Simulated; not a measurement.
# FH₃O₃Zr: a spread of methods and bases

Aim: run FH₃O₃Zr under a spread of inputs, and see what each costs and gives.

The runs use an electronic-structure code, Gaussian basis; the settings change from run to run.

## Step 1: The geometry

The geometry comes from an earlier relaxation with PBE0-D4 in a triple-zeta def2 set; it is a stationary point, not always the lowest conformer. Zr takes a core potential in def2 sets; no spin-orbit term is included.

8 atoms, charge 0, spin multiplicity 1.

Atoms are counted from 1 here; the program's logs count them from 0.

Bond lengths: O1–Zr2 1.920 Å, O1–H6 0.952 Å, Zr2–O3 1.920 Å, Zr2–O4 1.920 Å, Zr2–F5 1.921 Å, O3–H7 0.952 Å, O4–H8 0.952 Å. Angles: Zr2–O1–H6 167.4°, O1–Zr2–O3 110.4°, O1–Zr2–O4 110.4°, O1–Zr2–F5 108.5°, O3–Zr2–O4 110.4°, O3–Zr2–F5 108.6°, O4–Zr2–F5 108.6°, Zr2–O3–H7 167.1°, Zr2–O4–H8 167.4°.

## Step 2: B97M-V/def2-TZVP

Set apart from the defaults: atoms shaken by 0.08 Å, the search for lower states set to off.

in.yaml

```yaml
crystal:
  periodic: [false, false, false]
  atoms:
    - {symbol: O, position_ang: [-1.122235, 1.284633, 0.465825]}
    - {symbol: Zr, position_ang: [0.169882, 0.202859, -0.354214]}
    - {symbol: O, position_ang: [1.620699, -0.023614, 0.607972]}
    - {symbol: O, position_ang: [-0.653174, -1.639621, -0.615260]}
    - {symbol: F, position_ang: [0.632359, 0.862654, -1.944265]}
    - {symbol: H, position_ang: [-1.604365, 2.029008, 1.221202]}
    - {symbol: H, position_ang: [2.425588, -0.382733, 1.090007]}
    - {symbol: H, position_ang: [-1.162713, -2.344621, -0.762652]}
basis:
  gaussian: {orbitals: def2-TZVP}
hamiltonian: {xc: {name: B97M-V}}
scf: {lower_state_search: off}
output: {forces: true}
```

On the command line:

```bash
dft run in.yaml --threads 4 --pin off --events-out ev --progress --plain --max-ram 10444MiB
```

The log of the run (excerpt; [...] marks lines left out):

```text
Functional definition: B97M-V
  name "B97M-V"
  cite "Mardirossian & Head-Gordon, J. Chem. Phys. 142, 074111 (2015) doi:10.1063/1.4907719"
  cite "Becke, J. Chem. Phys. 107, 8554 (1997) doi:10.1063/1.475007"
  cite "Vydrov & Van Voorhis, J. Chem. Phys. 133, 244103 (2010) doi:10.1063/1.3521275"
  # Of w^i u^j: cxij and so on, Table III.
[...]
  gx(w, u) = cx00 + cx01*u + cx02*u^2 + (cx10 + cx11*u)*w
  gss(w, u) = css00 + css02*u^2 + css10*w + (css32*w^3 + css42*w^4)*u^2
  gos(w, u) = cos00 + cos01*u + cos03*u^3 + cos10*w + cos32*w^3*u^2
[...]
      + integral(e_c_pw_mod_opposite_spin*gos(b97_w_opposite, b97_u_opposite)) + vv10(b, c)
[...]
1062 factors; their error is unknown
[...]
mean field -10194.47125253 eV, -374.6399084698 hartree, gradient 8.9e-6 eV, S^2 0.000000; 0 other end points of the search recorded, 0 dependent functions left out
[...]
reference -10194.47137983 eV, -374.6399131480 hartree; 24, 24 occupied and 158, 158 virtual orbitals, 1062 factors
Total energy: -10194.47137983 eV, -374.6399131480 hartree
Atom 0 at    -1.122235     1.284633     0.465825 Å, force    -3.730175     5.284381     4.773372 eV/Å
Atom 1 at     0.169882     0.202859    -0.354214 Å, force    -6.671033    -4.204408    -0.214056 eV/Å
Atom 2 at     1.620699    -0.023614     0.607972 Å, force     7.692885    -1.673792     4.848105 eV/Å
Atom 3 at    -0.653174    -1.639621    -0.615260 Å, force     3.450393     5.101947     0.888520 eV/Å
Atom 4 at     0.632359     0.862654    -1.944265 Å, force     1.428661     2.065460    -4.569704 eV/Å
Atom 5 at    -1.604365     2.029008     1.221202 Å, force     2.479167    -3.835586    -3.859242 eV/Å
Atom 6 at     2.425588    -0.382733     1.090007 Å, force    -1.918204     0.965330    -1.096506 eV/Å
Atom 7 at    -1.162713    -2.344621    -0.762652 Å, force    -2.731694    -3.703331    -0.770490 eV/Å
Dipole moment:     0.174953     0.099965     0.555507 e Å
Checks for a lower state left out: stability, starts, cluster_reference, orbital_swaps, neighbouring_geometries, increment
```

It took 2 s on 4 threads of Intel Xeon 6975P-C, shared host.

Largest force 9.246 eV/Å, dipole 2.84 D.

## Step 3: r2SCAN50/def2-mTZVP

This run has atoms shaken by 0.15 Å, D4 dispersion.

in.yaml

```yaml
crystal:
  periodic: [false, false, false]
  atoms:
    - {symbol: O, position_ang: [-0.987431, 1.076409, 0.485030]}
    - {symbol: Zr, position_ang: [0.076027, 0.294987, -0.323202]}
    - {symbol: O, position_ang: [1.723419, -0.058711, 0.774705]}
    - {symbol: O, position_ang: [-0.903246, -1.583596, -0.807548]}
    - {symbol: F, position_ang: [0.564762, 0.846494, -1.905842]}
    - {symbol: H, position_ang: [-1.458594, 2.146619, 1.041505]}
    - {symbol: H, position_ang: [2.568518, -0.342384, 1.397339]}
    - {symbol: H, position_ang: [-1.243285, -2.163969, -0.710776]}
basis:
  gaussian: {orbitals: def2-mTZVP}
hamiltonian: {xc: {name: r2SCAN50}, dispersion: d4}
```

Same command.

The log of the run (excerpt; [...] marks lines left out):

```text
Functional definition: r2SCAN50
  name "r2SCAN50"
  cite "Bursch, Neugebauer, Ehlert & Grimme, J. Chem. Phys. 156, 134105 (2022) doi:10.1063/5.0086040"
  cite "Furness, Kaplan, Ning, Perdew & Sun, J. Phys. Chem. Lett. 11, 8208 (2020) doi:10.1021/acs.jpclett.0c02405"
  cite "Furness, Kaplan, Ning, Perdew & Sun, J. Phys. Chem. Lett. 11, 9248 (2020) doi:10.1021/acs.jpclett.0c03077"
  parent r2scan
[...]
1199 factors; their error is unknown
[...]
mean field -10178.66244098 eV, -374.0589453609 hartree, gradient 6.9e-5 eV, S^2 0.000000; 0 other end points of the search recorded, 0 dependent functions left out
reference -10178.66245795 eV, -374.0589459844 hartree; 24, 24 occupied and 109, 109 virtual orbitals, 1199 factors
Total energy: -10178.71431265 eV, -374.0608516096 hartree
```

Wall time 1.3 s (4 threads of Intel Xeon 6975P-C, shared host).

## Step 4: PBE0/def2-SVP

Set apart from the defaults: unrestricted orbitals, D3(BJ) dispersion.

in.yaml

```yaml
crystal:
  periodic: [false, false, false]
  atoms:
    - {symbol: O, position_ang: [-1.105518, 1.368508, 0.521258]}
    - {symbol: Zr, position_ang: [0.105328, 0.148953, -0.334767]}
    - {symbol: O, position_ang: [1.675656, -0.100409, 0.741665]}
    - {symbol: O, position_ang: [-0.758633, -1.535173, -0.656261]}
    - {symbol: F, position_ang: [0.633956, 0.897043, -2.023345]}
    - {symbol: H, position_ang: [-1.590060, 1.933068, 1.114652]}
    - {symbol: H, position_ang: [2.366677, -0.414186, 1.315879]}
    - {symbol: H, position_ang: [-1.327407, -2.297804, -0.679072]}
basis:
  gaussian: {orbitals: def2-SVP}
magnetization: {spin_polarized: true, initial_magnetization: 0}
hamiltonian: {xc: {name: PBE0}, dispersion: d3bj}
output: {forces: true}
```

Same command.

The log of the run (excerpt; [...] marks lines left out):

```text
Functional definition: PBE0
  name "PBE0"
  cite "Adamo & Barone, J. Chem. Phys. 110, 6158 (1999) doi:10.1063/1.478522"
  cite "Perdew, Burke & Ernzerhof, Phys. Rev. Lett. 77, 3865 (1996) doi:10.1103/PhysRevLett.77.3865"
  parent pbe
[...]
999 factors; integrals over basis functions are off by at most 6.3e-4 eV
[...]
mean field -10178.53086669 eV, -374.0541100949 hartree, gradient 4.8e-5 eV, S^2 0.000000; 0 other end points of the search recorded, 0 dependent functions left out
[...]
reference -10178.53092992 eV, -374.0541124184 hartree; 24, 24 occupied and 78, 78 virtual orbitals, 999 factors
Total energy: -10178.64374552 eV, -374.0582583153 hartree
Atom 0 at    -1.105518     1.368508     0.521258 Å, force     0.123228    -0.133728    -0.088034 eV/Å
Atom 1 at     0.105328     0.148953    -0.334767 Å, force     0.015863     0.022086    -0.047570 eV/Å
Atom 2 at     1.675656    -0.100409     0.741665 Å, force    -0.168975     0.028475    -0.107817 eV/Å
Atom 3 at    -0.758633    -1.535173    -0.656261 Å, force     0.094386     0.173742     0.038978 eV/Å
Atom 4 at     0.633956     0.897043    -2.023345 Å, force     0.005214     0.006841    -0.015719 eV/Å
Atom 5 at    -1.590060     1.933068     1.114652 Å, force    -0.127942     0.136572     0.115653 eV/Å
Atom 6 at     2.366677    -0.414186     1.315879 Å, force     0.171778    -0.047007     0.127814 eV/Å
Atom 7 at    -1.327407    -2.297804    -0.679072 Å, force    -0.113552    -0.186981    -0.023306 eV/Å
Dipole moment:    -0.196166    -0.277082     0.621331 e Å
```

Run time: 1.2 s. Hardware: 4 threads of Intel Xeon 6975P-C, shared host.

Largest force 0.220 eV/Å, dipole 3.40 D, ⟨S²⟩ 0.000.

## Step 5: revPBE0/def2-SVPD

This run has coordinates scaled by 0.96, D4 dispersion, high accuracy.

in.yaml

```yaml
crystal:
  periodic: [false, false, false]
  atoms:
    - {symbol: O, position_ang: [-1.061297, 1.313767, 0.500408]}
    - {symbol: Zr, position_ang: [0.101115, 0.142995, -0.321376]}
    - {symbol: O, position_ang: [1.608630, -0.096392, 0.711999]}
    - {symbol: O, position_ang: [-0.728288, -1.473766, -0.630010]}
    - {symbol: F, position_ang: [0.608598, 0.861162, -1.942411]}
    - {symbol: H, position_ang: [-1.526458, 1.855746, 1.070066]}
    - {symbol: H, position_ang: [2.272010, -0.397619, 1.263244]}
    - {symbol: H, position_ang: [-1.274310, -2.205892, -0.651909]}
basis:
  gaussian: {orbitals: def2-SVPD}
hamiltonian: {xc: {name: revPBE0}, dispersion: d4}
accuracy: high
```

The command is unchanged.

The log of the run (excerpt; [...] marks lines left out):

```text
Functional definition: revPBE0
  name "revPBE0"
  cite "Zhang & Yang, Phys. Rev. Lett. 80, 890 (1998) doi:10.1103/PhysRevLett.80.890"
  cite "Adamo & Barone, J. Chem. Phys. 110, 6158 (1999) doi:10.1063/1.478522"
  cite "Perdew, Burke & Ernzerhof, Phys. Rev. Lett. 77, 3865 (1996) doi:10.1103/PhysRevLett.77.3865"
[...]
2893 factors; integrals over basis functions are off by at most 3.0e-9 eV
[...]
mean field -10183.73699202 eV, -374.2454316718 hartree, gradient 3.6e-8 eV, S^2 0.000000; 0 other end points of the search recorded, 0 dependent functions left out
reference -10183.73699733 eV, -374.2454318669 hartree; 24, 24 occupied and 126, 126 virtual orbitals, 2893 factors
Total energy: -10184.09322020 eV, -374.2585228161 hartree
```

Wall time 3.1 s (4 threads of Intel Xeon 6975P-C, shared host); peak memory 0.75 GiB.

## Step 6: B2GP-PLYP/def2-SVPD

Set apart from the defaults: a grid of angular degree 47, relativity set to none.

in.yaml

```yaml
crystal:
  periodic: [false, false, false]
  atoms:
    - {symbol: O, position_ang: [-1.105518, 1.368508, 0.521258]}
    - {symbol: Zr, position_ang: [0.105328, 0.148953, -0.334767]}
    - {symbol: O, position_ang: [1.675656, -0.100409, 0.741665]}
    - {symbol: O, position_ang: [-0.758633, -1.535173, -0.656261]}
    - {symbol: F, position_ang: [0.633956, 0.897043, -2.023345]}
    - {symbol: H, position_ang: [-1.590060, 1.933068, 1.114652]}
    - {symbol: H, position_ang: [2.366677, -0.414186, 1.315879]}
    - {symbol: H, position_ang: [-1.327407, -2.297804, -0.679072]}
basis:
  gaussian: {orbitals: def2-SVPD, final_grid: {core_spheres: 20, valence_spheres: 16, degree: 47}}
hamiltonian: {xc: {name: B2GP-PLYP}, pseudopotentials: {relativity: none}}
```

Launched as before.

The log of the run (excerpt; [...] marks lines left out):

```text
Functional definition: B2GP-PLYP
  name "B2GP-PLYP"
  cite "Karton, Tarnopolsky, Lamère, Schatz & Martin, J. Phys. Chem. A 112, 12868 (2008) doi:10.1021/jp801805p"
  cite "Becke, Phys. Rev. A 38, 3098 (1988) doi:10.1103/PhysRevA.38.3098"
  cite "Lee, Yang & Parr, Phys. Rev. B 37, 785 (1988) doi:10.1103/PhysRevB.37.785"
[...]
1440 factors; integrals over basis functions are off by at most 1.0e-3 eV
[...]
mean field -10164.43883106 eV, -373.5362373373 hartree, gradient 6.2e-6 eV, S^2 0.000000; 0 other end points of the search recorded, 0 dependent functions left out
4 core orbitals not correlated: weight in the atoms' cores, before any rotation towards them, 1.000 or more for the frozen orbitals, at most 0.000 for the correlated occupied ones
reference -10164.43897595 eV, -373.5362426618 hartree; 20, 20 occupied and 126, 126 virtual orbitals, 1440 factors
second order -33.88137128 eV of doubles, -0.00000000 eV of singles
Total energy: -10176.63626961 eV, -373.9844849363 hartree
```

Wall time 2.8 s (4 threads of Intel Xeon 6975P-C, shared host).

## Step 7: B97M-V/def2-TZVP

Changes to in.yaml since step 6:

```diff
@@ -12,3 +12,3 @@
 basis:
-  gaussian: {orbitals: def2-SVPD, final_grid: {core_spheres: 20, valence_spheres: 16, degree: 47}}
-hamiltonian: {xc: {name: B2GP-PLYP}, pseudopotentials: {relativity: none}}
+  gaussian: {orbitals: def2-TZVP}
+hamiltonian: {xc: {name: B97M-V}}
```

Launched as before.

The log of the run (excerpt; [...] marks lines left out):

```text
Functional definition: B97M-V
  name "B97M-V"
  cite "Mardirossian & Head-Gordon, J. Chem. Phys. 142, 074111 (2015) doi:10.1063/1.4907719"
  cite "Becke, J. Chem. Phys. 107, 8554 (1997) doi:10.1063/1.475007"
  cite "Vydrov & Van Voorhis, J. Chem. Phys. 133, 244103 (2010) doi:10.1063/1.3521275"
  # Of w^i u^j: cxij and so on, Table III.
[...]
  gx(w, u) = cx00 + cx01*u + cx02*u^2 + (cx10 + cx11*u)*w
  gss(w, u) = css00 + css02*u^2 + css10*w + (css32*w^3 + css42*w^4)*u^2
  gos(w, u) = cos00 + cos01*u + cos03*u^3 + cos10*w + cos32*w^3*u^2
[...]
      + integral(e_c_pw_mod_opposite_spin*gos(b97_w_opposite, b97_u_opposite)) + vv10(b, c)
1062 factors; their error is unknown
[...]
mean field -10196.53755876 eV, -374.7158438231 hartree, gradient 4.4e-5 eV, S^2 0.000000; 0 other end points of the search recorded, 0 dependent functions left out
reference -10196.53768603 eV, -374.7158485002 hartree; 24, 24 occupied and 158, 158 virtual orbitals, 1062 factors
Total energy: -10196.53768603 eV, -374.7158485002 hartree
```

Run time: 2.5 s. Hardware: 4 threads of Intel Xeon 6975P-C, shared host.

## Step 8: revPBE0/STO-3G

Options: multiplicity 3, restricted open-shell orbitals, atoms shaken by 0.03 Å, the search for lower states set to off.

in.yaml

```yaml
crystal:
  periodic: [false, false, false]
  atoms:
    - {symbol: O, position_ang: [-1.093173, 1.361229, 0.516615]}
    - {symbol: Zr, position_ang: [0.077213, 0.124142, -0.316314]}
    - {symbol: O, position_ang: [1.707157, -0.098709, 0.718925]}
    - {symbol: O, position_ang: [-0.723879, -1.554710, -0.666592]}
    - {symbol: F, position_ang: [0.687848, 0.866556, -2.000738]}
    - {symbol: H, position_ang: [-1.612105, 1.905246, 1.130327]}
    - {symbol: H, position_ang: [2.310584, -0.398243, 1.326839]}
    - {symbol: H, position_ang: [-1.268409, -2.309357, -0.700309]}
basis:
  gaussian: {orbitals: STO-3G}
magnetization: {spin_polarized: false, initial_magnetization: 2}
hamiltonian: {xc: {name: revPBE0}}
scf: {lower_state_search: off}
output: {forces: true}
```

Same command.

The log of the run (excerpt; [...] marks lines left out):

```text
Functional definition: revPBE0
  name "revPBE0"
  cite "Zhang & Yang, Phys. Rev. Lett. 80, 890 (1998) doi:10.1103/PhysRevLett.80.890"
  cite "Adamo & Barone, J. Chem. Phys. 110, 6158 (1999) doi:10.1063/1.478522"
  cite "Perdew, Burke & Ernzerhof, Phys. Rev. Lett. 77, 3865 (1996) doi:10.1103/PhysRevLett.77.3865"
[...]
659 factors; integrals over basis functions are off by at most 6.9e-5 eV
[...]
mean field -104149.33894796 eV, -3827.4176113802 hartree, gradient 4.7e-6 eV, S^2 2.000000; 0 other end points of the search recorded, 0 dependent functions left out
[...]
reference -104149.33897331 eV, -3827.4176123118 hartree; 39, 37 occupied and 11, 13 virtual orbitals, 659 factors
Total energy: -104149.33897331 eV, -3827.4176123118 hartree
Atom 0 at    -1.093173     1.361229     0.516615 Å, force     1.201897    -0.917952    -1.081239 eV/Å
Atom 1 at     0.077213     0.124142    -0.316314 Å, force    -5.877614    -1.187674     0.567385 eV/Å
Atom 2 at     1.707157    -0.098709     0.718925 Å, force    -1.198806     2.409646    -3.508846 eV/Å
Atom 3 at    -0.723879    -1.554710    -0.666592 Å, force     3.168706     3.793270     0.116766 eV/Å
Atom 4 at     0.687848     0.866556    -2.000738 Å, force     1.512809     1.173659    -2.335433 eV/Å
Atom 5 at    -1.612105     1.905246     1.130327 Å, force    -1.061020     1.299499     1.215786 eV/Å
Atom 6 at     2.310584    -0.398243     1.326839 Å, force     5.077149    -2.637764     5.248225 eV/Å
Atom 7 at    -1.268409    -2.309357    -0.700309 Å, force    -2.823120    -3.932683    -0.222643 eV/Å
Dipole moment:     0.170622    -0.147265     0.452608 e Å
Checks for a lower state left out: stability, starts, cluster_reference, orbital_swaps, neighbouring_geometries, increment
```

Wall time 1.2 s (4 threads of Intel Xeon 6975P-C, shared host).

Largest force 7.764 eV/Å, dipole 2.43 D.

## Step 9: wB97X/def2-TZVPD

Set apart from the defaults: atoms shaken by 0.15 Å.

in.yaml

```yaml
crystal:
  periodic: [false, false, false]
  atoms:
    - {symbol: O, position_ang: [-1.107583, 1.314513, 0.452856]}
    - {symbol: Zr, position_ang: [0.064081, 0.282575, -0.151178]}
    - {symbol: O, position_ang: [1.457601, -0.259427, 0.509728]}
    - {symbol: O, position_ang: [-0.793933, -1.611360, -0.501164]}
    - {symbol: F, position_ang: [0.648636, 0.873618, -2.176493]}
    - {symbol: H, position_ang: [-1.937674, 1.913412, 0.811488]}
    - {symbol: H, position_ang: [2.343272, -0.480433, 1.433889]}
    - {symbol: H, position_ang: [-1.455055, -2.415760, -0.557382]}
basis:
  gaussian: {orbitals: def2-TZVPD}
hamiltonian: {xc: {name: wB97X}}
output: {forces: true}
```

Same command.

The log of the run (excerpt; [...] marks lines left out):

```text
Functional definition: wB97X
  name "wB97X"
  cite "Chai & Head-Gordon, J. Chem. Phys. 128, 084106 (2008) doi:10.1063/1.2834918"
  cite "Becke, J. Chem. Phys. 107, 8554 (1997) doi:10.1063/1.475007"
[...]
  # The coefficients of nought are those of the uniform gas.
[...]
      + exact_x_lr(omega)
[...]
      + integral(e_c_pw_opposite_spin*poly(b97_u_opposite, 1, cos1, cos2, cos3, cos4))
1254 factors; their error is unknown
412 factors; integrals over basis functions are off by at most 2.2e-5 eV
[...]
mean field -10190.63067488 eV, -374.4987698444 hartree, gradient 6.4e-6 eV, S^2 0.000000; 0 other end points of the search recorded, 0 dependent functions left out
[...]
reference -10190.63061980 eV, -374.4987678200 hartree; 24, 24 occupied and 203, 203 virtual orbitals, 1254 factors
Total energy: -10190.63061980 eV, -374.4987678200 hartree
Atom 0 at    -1.107583     1.314513     0.452856 Å, force   -11.874930    10.503721     6.828354 eV/Å
Atom 1 at     0.064081     0.282575    -0.151178 Å, force    -4.461232    -5.894998   -15.881201 eV/Å
Atom 2 at     1.457601    -0.259427     0.509728 Å, force    16.965915    -4.943231    11.904600 eV/Å
Atom 3 at    -0.793933    -1.611360    -0.501164 Å, force    -1.613868    -0.997927     0.322885 eV/Å
Atom 4 at     0.648636     0.873618    -2.176493 Å, force    -0.671006    -0.342381     2.583077 eV/Å
Atom 5 at    -1.937674     1.913412     0.811488 Å, force     3.504561    -2.434536    -1.402950 eV/Å
Atom 6 at     2.343272    -0.480433     1.433889 Å, force    -4.186208     0.980131    -4.605337 eV/Å
Atom 7 at    -1.455055    -2.415760    -0.557382 Å, force     2.336768     3.129221     0.250571 eV/Å
Dipole moment:    -0.109077     0.319880     1.479598 e Å
```

Run time: 3.9 s. Hardware: 4 threads of Intel Xeon 6975P-C, shared host; peak memory 0.81 GiB.

Largest force 21.307 eV/Å, dipole 7.29 D.

## Step 10: The runs in one table

```
              level  charge  multiplicity  geometry  functions  energy (eV)   time
   B97M-V/def2-TZVP       0             1    shaken        182   -10194.471    2 s
r2SCAN50/def2-mTZVP       0             1    shaken        133   -10178.714  1.3 s
      PBE0/def2-SVP       0             1   relaxed        102   -10178.644  1.2 s
  revPBE0/def2-SVPD       0             1    scaled        150   -10184.093  3.1 s
B2GP-PLYP/def2-SVPD       0             1   relaxed        150   -10176.636  2.8 s
   B97M-V/def2-TZVP       0             1   relaxed        182   -10196.538  2.5 s
     revPBE0/STO-3G       0             3    shaken         50  -104149.339  1.2 s
   wB97X/def2-TZVPD       0             1    shaken        227   -10190.631  3.9 s
```

## Step 11: Summary of results

```
                                         quantity                    value
                                             runs                        8
                                         quickest     PBE0/def2-SVP, 1.2 s
                                          slowest  wB97X/def2-TZVPD, 3.9 s
spread of total energies, same state and geometry                  19.9 eV
```

What this shows: Run time spans a factor of 3, from PBE0/def2-SVP to wB97X/def2-TZVPD. The jobs differ in tasks and options as well as level. The totals spread over 20 eV; they can't be compared across methods or bases. At the PBE0-D4/def2-TZVP geometry and in the same state, runs without warnings or point charges leave forces up to 0.22 eV/Å (PBE0/def2-SVP), against 21.3 eV/Å where the atoms were moved.
